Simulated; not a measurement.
# CH5GaS: a spread of methods and bases, part 2 of 2

Gaussian basis; the settings change from run to run. The steps go on from the part before.

## (7) wB97X/aug-cc-pVDZ

The input, in.yaml:

```yaml
crystal:
  periodic: [false, false, false]
  atoms:
    - {symbol: S, position_ang: [-1.384926, 0.593091, 0.562013]}
    - {symbol: C, position_ang: [0.379277, 0.868400, 0.111825]}
    - {symbol: Ga, position_ang: [0.523683, -1.093262, -0.053031]}
    - {symbol: H, position_ang: [-1.850265, 0.404559, -0.683861]}
    - {symbol: H, position_ang: [0.841960, 1.304964, 0.995067]}
    - {symbol: H, position_ang: [0.458149, 1.549743, -0.730403]}
    - {symbol: H, position_ang: [0.085142, -1.725840, -1.416669]}
    - {symbol: H, position_ang: [0.946990, -1.901646, 1.215059]}
basis:
  gaussian: {orbitals: aug-cc-pVDZ}
hamiltonian: {xc: {name: wB97X}}
```

The run is started by

```
$ dft run in.yaml --threads 2 --pin off --events-out ev --progress --plain --max-ram 4352MiB
```

The program printed:

```text
Functional definition: wB97X
  name "wB97X"
  cite "Chai & Head-Gordon, J. Chem. Phys. 128, 084106 (2008) doi:10.1063/1.2834918"
  cite "Becke, J. Chem. Phys. 107, 8554 (1997) doi:10.1063/1.475007"
  parameter omega = 0.3/bohr
  parameter cx = 0.157706
  parameter cx1 = 0.726479
  parameter cx2 = 1.04760
  parameter cx3 = -5.70635
  parameter cx4 = 13.2794
  parameter css1 = -4.33879
  parameter css2 = 18.2308
  parameter css3 = -31.7430
  parameter css4 = 17.2901
  parameter cos1 = 2.37031
  parameter cos2 = -11.3995
  parameter cos3 = 6.58405
  parameter cos4 = -3.78132
  # The coefficients of nought are those of the uniform gas.
  exchange = spin_sum(e_x_unif_sr(omega)*poly(b97_u_x, 1 - cx, cx1, cx2, cx3, cx4)) + cx*exact_x_sr(omega)
      + exact_x_lr(omega)
  correlation = spin_sum(e_c_pw_same_spin*poly(b97_u_same, 1, css1, css2, css3, css4))
      + integral(e_c_pw_opposite_spin*poly(b97_u_opposite, 1, cos1, cos2, cos3, cos4))
1388 factors; their error is unknown
530 factors; integrals over basis functions are off by at most 9.2e-6 eV
mean field evaluation 1: about -64328.2903 eV, gradient 3.5e1 eV
mean field evaluation 2: about -64329.2485 eV, gradient 2.8e1 eV
mean field evaluation 4: about -64331.3483 eV, gradient 7.4e-1 eV
mean field evaluation 8: about -64331.5641 eV, gradient 1.7e-1 eV
mean field evaluation 16: about -64331.5641 eV, gradient 1.5e-5 eV
mean field -64331.56414873 eV, -2364.1413769656 hartree, gradient 1.5e-5 eV, S^2 0.000000; 0 other end points of the search recorded, 0 dependent functions left out
reference -64331.56409058 eV, -2364.1413748287 hartree; 29, 29 occupied and 102, 102 virtual orbitals, 1388 factors
Total energy: -64331.56409058 eV, -2364.1413748287 hartree
```

Run time: 7.5 s. Hardware: 2 threads of Arm Neoverse V2, shared host; peak memory 0.38 GiB.

## (8) wB97/6-31G*

in.yaml, as its differences from that of step 7:

```diff
@@ -12,3 +12,3 @@
 basis:
-  gaussian: {orbitals: aug-cc-pVDZ}
-hamiltonian: {xc: {name: wB97X}}
+  gaussian: {orbitals: "6-31G*"}
+hamiltonian: {xc: {name: wB97}}
```

Same command.

The program printed:

```text
Functional definition: wB97
  name "wB97"
  cite "Chai & Head-Gordon, J. Chem. Phys. 128, 084106 (2008) doi:10.1063/1.2834918"
  cite "Becke, J. Chem. Phys. 107, 8554 (1997) doi:10.1063/1.475007"
  parameter omega = 0.4/bohr
  parameter cx1 = 1.13116
  parameter cx2 = -2.74915
  parameter cx3 = 12.0900
  parameter cx4 = -5.71642
  parameter css1 = -2.55352
  parameter css2 = 11.8926
  parameter css3 = -26.9452
  parameter css4 = 17.0927
  parameter cos1 = 3.99051
  parameter cos2 = -17.0066
  parameter cos3 = 1.07292
  parameter cos4 = 8.88211
  # The coefficients of nought are those of the uniform gas.
  exchange = spin_sum(e_x_unif_sr(omega)*poly(b97_u_x, 1, cx1, cx2, cx3, cx4)) + exact_x_lr(omega)
  correlation = spin_sum(e_c_pw_same_spin*poly(b97_u_same, 1, css1, css2, css3, css4))
      + integral(e_c_pw_opposite_spin*poly(b97_u_opposite, 1, cos1, cos2, cos3, cos4))
997 factors; their error is unknown
291 factors; integrals over basis functions are off by at most 1.1e-5 eV
mean field evaluation 1: about -64325.6651 eV, gradient 2.6e1 eV
mean field evaluation 2: about -64326.3596 eV, gradient 2.3e1 eV
mean field evaluation 4: about -64327.0342 eV, gradient 1.3e0 eV
mean field evaluation 8: about -64327.0020 eV, gradient 2.8e-2 eV
mean field evaluation 16: about -64327.0020 eV, gradient 1.8e-5 eV
mean field -64327.00203950 eV, -2363.9737225435 hartree, gradient 1.8e-5 eV, S^2 0.000000; 0 other end points of the search recorded, 0 dependent functions left out
reference -64327.00202751 eV, -2363.9737221029 hartree; 29, 29 occupied and 50, 50 virtual orbitals, 997 factors
Total energy: -64327.00202751 eV, -2363.9737221029 hartree
```

It took 2.9 s on 2 threads of Arm Neoverse V2, shared host.

## (9) CAM-B3LYP/x2c-TZVPPall

This run has charge +1, multiplicity 2, the search for lower states set to full.

in.yaml, as its differences from that of step 8:

```diff
@@ -12,3 +12,6 @@
 basis:
-  gaussian: {orbitals: "6-31G*"}
-hamiltonian: {xc: {name: wB97}}
+  gaussian: {orbitals: x2c-TZVPPall}
+total_charge: 1
+magnetization: {spin_polarized: true, initial_magnetization: 1}
+hamiltonian: {xc: {name: CAM-B3LYP}}
+scf: {lower_state_search: full}
```

Same command.

The program printed:

```text
Functional definition: CAM-B3LYP
  name "CAM-B3LYP"
  cite "Yanai, Tew & Handy, Chem. Phys. Lett. 393, 51 (2004) doi:10.1016/j.cplett.2004.06.011"
  cite "Iikura, Tsuneda, Yanai & Hirao, J. Chem. Phys. 115, 3540 (2001) doi:10.1063/1.1383587"
  cite "Becke, Phys. Rev. A 38, 3098 (1988) doi:10.1103/PhysRevA.38.3098"
  cite "Lee, Yang & Parr, Phys. Rev. B 37, 785 (1988) doi:10.1103/PhysRevB.37.785"
  cite "Vosko, Wilk & Nusair, Can. J. Phys. 58, 1200 (1980) doi:10.1139/p80-159"
  parameter alpha = 0.19
  parameter beta = 0.46
  parameter omega = 0.33/bohr
  parameter ac = 0.81
  # Exact exchange under (alpha + beta erf(omega r))/r, Becke's under what is left of 1/r.
  exchange = (1 - alpha - beta)*b88_x + beta*b88_x_sr(omega) + alpha*exact_x + beta*exact_x_lr(omega)
  correlation = (1 - ac)*vwn5_c + ac*lyp_c
1179 factors; their error is unknown
273 factors; integrals over basis functions are off by at most 8.6e-6 eV
mean field evaluation 1: about -64861.3720 eV, gradient 4.8e1 eV
mean field evaluation 2: about -64852.5839 eV, gradient 6.2e1 eV
mean field evaluation 4: about -64873.4698 eV, gradient 4.9e0 eV
mean field evaluation 8: about -64873.7096 eV, gradient 3.1e-1 eV
mean field evaluation 16: about -64873.8651 eV, gradient 5.3e-3 eV
mean field evaluation 32: about -64862.7234 eV, gradient 4.3e1 eV
mean field evaluation 64: about -64873.7167 eV, gradient 8.4e-2 eV
mean field evaluation 96: about -64872.2409 eV, gradient 1.5e1 eV
mean field -64873.86508885 eV, -2384.0705689301 hartree, gradient 3.7e-5 eV, S^2 0.758320; 5 other end points of the search recorded, 0 dependent functions left out
reference -64873.86521068 eV, -2384.0705734073 hartree; 29, 28 occupied and 162, 163 virtual orbitals, 1179 factors
Total energy: -64873.86521068 eV, -2384.0705734073 hartree
Relativity: scalar
```

It took 27 s on 2 threads of Arm Neoverse V2, shared host; peak memory 0.88 GiB.

⟨S²⟩ 0.758.

## (10) revPBE0/ANO-RCC-VTZP

This run has atoms shaken by 0.03 Å, a grid of angular degree 23, D4 dispersion.

The input, in.yaml:

```yaml
crystal:
  periodic: [false, false, false]
  atoms:
    - {symbol: S, position_ang: [-1.375921, 0.501021, 0.574440]}
    - {symbol: C, position_ang: [0.324224, 0.818137, 0.069629]}
    - {symbol: Ga, position_ang: [0.506060, -1.081973, -0.025770]}
    - {symbol: H, position_ang: [-1.868246, 0.418713, -0.700521]}
    - {symbol: H, position_ang: [0.835017, 1.315382, 0.974522]}
    - {symbol: H, position_ang: [0.426171, 1.592212, -0.714126]}
    - {symbol: H, position_ang: [0.104725, -1.742622, -1.439212]}
    - {symbol: H, position_ang: [0.996840, -1.900397, 1.216397]}
basis:
  gaussian: {orbitals: ANO-RCC-VTZP, final_grid: {core_spheres: 8, valence_spheres: 7, degree: 23}}
hamiltonian: {xc: {name: revPBE0}, dispersion: d4}
output: {forces: true}
```

Launched as before.

The program printed:

```text
Functional definition: revPBE0
  name "revPBE0"
  cite "Zhang & Yang, Phys. Rev. Lett. 80, 890 (1998) doi:10.1103/PhysRevLett.80.890"
  cite "Adamo & Barone, J. Chem. Phys. 110, 6158 (1999) doi:10.1063/1.478522"
  cite "Perdew, Burke & Ernzerhof, Phys. Rev. Lett. 77, 3865 (1996) doi:10.1103/PhysRevLett.77.3865"
  parameter a = 0.25
  parameter kappa = 1.245
  parameter beta = 0.06672455060314922
  exchange = (1 - a)*pbe_x(kappa = kappa, mu = beta*pi^2/3) + a*exact_x
  correlation = pbe_c(beta = beta)
1410 factors; their error is unknown
mean field evaluation 1: about -64869.4235 eV, gradient 4.8e1 eV
mean field evaluation 2: about -64864.5999 eV, gradient 6.5e1 eV
mean field evaluation 4: about -64874.0943 eV, gradient 1.5e0 eV
mean field evaluation 8: about -64874.0977 eV, gradient 3.4e-2 eV
mean field evaluation 16: about -64874.4406 eV, gradient 1.2e-4 eV
mean field -64874.44064885 eV, -2384.0917203701 hartree, gradient 7.0e-6 eV, S^2 0.000000; 0 other end points of the search recorded, 0 dependent functions left out
the calculation of the forces begins
reference -64874.44071267 eV, -2384.0917227155 hartree; 29, 29 occupied and 148, 148 virtual orbitals, 1410 factors
Total energy: -64874.85826315 eV, -2384.1070674124 hartree
Relativity: scalar
Atom 0 at    -1.375921     0.501021     0.574440 Å, force    -1.104851     0.154486    -0.571771 eV/Å
Atom 1 at     0.324224     0.818137     0.069629 Å, force     1.829513     2.575617     1.273287 eV/Å
Atom 2 at     0.506060    -1.081973    -0.025770 Å, force     0.306635    -1.417490    -0.853485 eV/Å
Atom 3 at    -1.868246     0.418713    -0.700521 Å, force     0.074624    -0.080063     0.661266 eV/Å
Atom 4 at     0.835017     1.315382     0.974522 Å, force    -0.783199    -0.929338    -1.119467 eV/Å
Atom 5 at     0.426171     1.592212    -0.714126 Å, force    -0.303048    -0.722586     0.129024 eV/Å
Atom 6 at     0.104725    -1.742622    -1.439212 Å, force     0.117998     0.227382     0.654219 eV/Å
Atom 7 at     0.996840    -1.900397     1.216397 Å, force    -0.137672     0.191991    -0.173072 eV/Å
Dipole moment:    -0.003374     0.316781    -0.089883 e Å
```

Run time: 8.5 s. Hardware: 2 threads of Arm Neoverse V2, shared host; peak memory 0.55 GiB.

Largest force 3.406 eV/Å, dipole 1.58 D.

## (11) All runs side by side

| level | charge | multiplicity | geometry | functions | energy (eV) | time |
| --- | --- | --- | --- | --- | --- | --- |
| r2SCAN0/6-31G* | 0 | 1 | relaxed | 79 | -64320.452 | 2.6 s |
| revPBE0/def2-mTZVP | 0 | 1 | relaxed | 92 | -64326.144 | 1.8 s |
| SVWN5/x2c-TZVPPall | 0 | 1 | relaxed | 191 | -64746.145 | 1.2 s |
| wB97X/aug-pcseg-2 | 0 | 1 | shaken | 270 | -64333.605 | 16 s |
| PBE-QIDH/def2-mTZVP | 0 | 1 | shaken | 92 | -64305.703 | 2.4 s |
| wB97X/aug-cc-pVDZ | 0 | 1 | relaxed | 131 | -64331.564 | 7.5 s |
| wB97/6-31G* | 0 | 1 | relaxed | 79 | -64327.002 | 2.9 s |
| CAM-B3LYP/x2c-TZVPPall | 1 | 2 | relaxed | 191 | -64873.865 | 27 s |
| revPBE0/ANO-RCC-VTZP | 0 | 1 | shaken | 177 | -64874.858 | 8.5 s |

## (12) What came out

This closing draws on all 2 parts.

| quantity | value |
| --- | --- |
| runs | 9 |
| quickest | SVWN5/x2c-TZVPPall, 1.2 s |
| slowest | CAM-B3LYP/x2c-TZVPPall, 27 s |
| spread of total energies, same state and geometry | 425.7 eV |

What this shows: CAM-B3LYP/x2c-TZVPPall took 22 times as long as SVWN5/x2c-TZVPPall. The jobs differ in tasks and options as well as level. The totals spread over 426 eV; they can't be compared across methods or bases. Some of these runs are scalar-relativistic and others not, which shifts the totals of all-electron atoms past neon by eV; core potentials, where a basis has them, take the core out of the total altogether. At the PBE0-D4/def2-TZVP geometry and in the same state, runs without warnings or point charges leave forces up to 0.47 eV/Å (revPBE0/def2-mTZVP), against 3.4 eV/Å where the atoms were moved.
